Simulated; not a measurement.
Debugging an SCF with error handling of CeAl, space group Pm-3m (the DFT code, driven from Python).

`robust_ceal.py`:
```python
"""Stop the SCF of CeAl from a callback once the residual is small."""

import dft as az
from ase import Atoms

SETTINGS = {
    "xc": "pbe",
    "cutoff_ev": 510,
    "k_density": 3.4,
    "smearing": "fermi_dirac",
    "width_ev": 0.05,
    "scf_tol": 1e-08,
}

atoms = Atoms(
    ["Ce", "Al"],
    scaled_positions=[
        (0.5, 0.5, 0.5),
        (0.0, 0.0, 0.0),
    ],
    cell=[
        (3.67336, 0.0, 0.0),
        (0.0, 3.67336, 0.0),
        (0.0, 0.0, 3.67336),
    ],
    pbc=True,
)
atoms.set_initial_magnetic_moments([1.3, 0.0])
system = az.Crystal.from_ase(atoms)

model = (
    system.calculation()
    .functional(SETTINGS["xc"])
    .basis(SETTINGS["cutoff_ev"])
    .kpoints(density=SETTINGS["k_density"])
    .occupations(SETTINGS["smearing"], width=SETTINGS["width_ev"])
    .spin("collinear")
    .scf(tolerance=SETTINGS["scf_tol"])
    .mixing("broyden", restart="on_stall", restart_every=5)
)

token = az.CancelToken()


def watch(event):
    if event["event"] == "scf_iter":
        row = event["data"]
        print(f"iteration {row['iter']:2d}  Harris-Foulkes {row['harris_foulkes_ev']:.5f} eV  residual {row['dr2_ev']:.2e} eV")
        if row["dr2_ev"] < 1e-2:
            token.cancel()


try:
    model.session().plan().execute(on_event=watch, cancel=token)
    print("finished before the stop was seen")
except az.CancelledError:
    print("stopped by the token")
```

```console
$ python robust_ceal.py
Traceback (most recent call last):
  File "robust_ceal.py", line 39, in <module>
    .mixing("broyden", restart="on_stall", restart_every=5)
     ~~~~~~^^^^^^^^^^^^^^^^^^^^^^^^^^^^^^^^^^^^^^^^^^^^^^^^
  ...
dft.errors.InputError: .mixing(restart_every=…): restart_every= goes with restart='periodic', and restart='on_stall' is stated  [scf.mixing.restart.periodic.every]
```
(Library frames cut from the traceback.)

What is wrong, and how is it mended?

The fault: restart_every belongs to another restart policy. The correction:

```diff
--- before
+++ after
@@ -38,3 +38,2 @@
     .scf(tolerance=SETTINGS["scf_tol"])
-    .mixing("broyden", restart="on_stall", restart_every=5)
 )
```

With that change:

```console
$ python robust_ceal.py
iteration  1  Harris-Foulkes -7114.96057 eV  residual 6.29e+00 eV
iteration  2  Harris-Foulkes -7114.18186 eV  residual 2.50e+00 eV
iteration  3  Harris-Foulkes -7113.41239 eV  residual 2.67e-02 eV
iteration  4  Harris-Foulkes -7113.50939 eV  residual 9.15e-02 eV
iteration  5  Harris-Foulkes -7113.57702 eV  residual 1.57e-03 eV
stopped by the token
```

Reading the output:
- Absolute energies stand on the zero of these potentials, so only differences at equal settings mean something. A total without «per atom» is that of the cell as typed.
- Open f shells: without a Hubbard U, without spin-orbit coupling; the state reached hangs on the start and needn't be the lowest.
- The structure comes from a database of computed cells and needn't be a stable or known phase.
- It ran for 1.7 s on 1 thread of Intel(R) Xeon(R) 6975P-C (Granite Rapids), on a shared host, peak memory 0.39 GiB.

(Lines on the test bed's own set-up are left out of the output.)
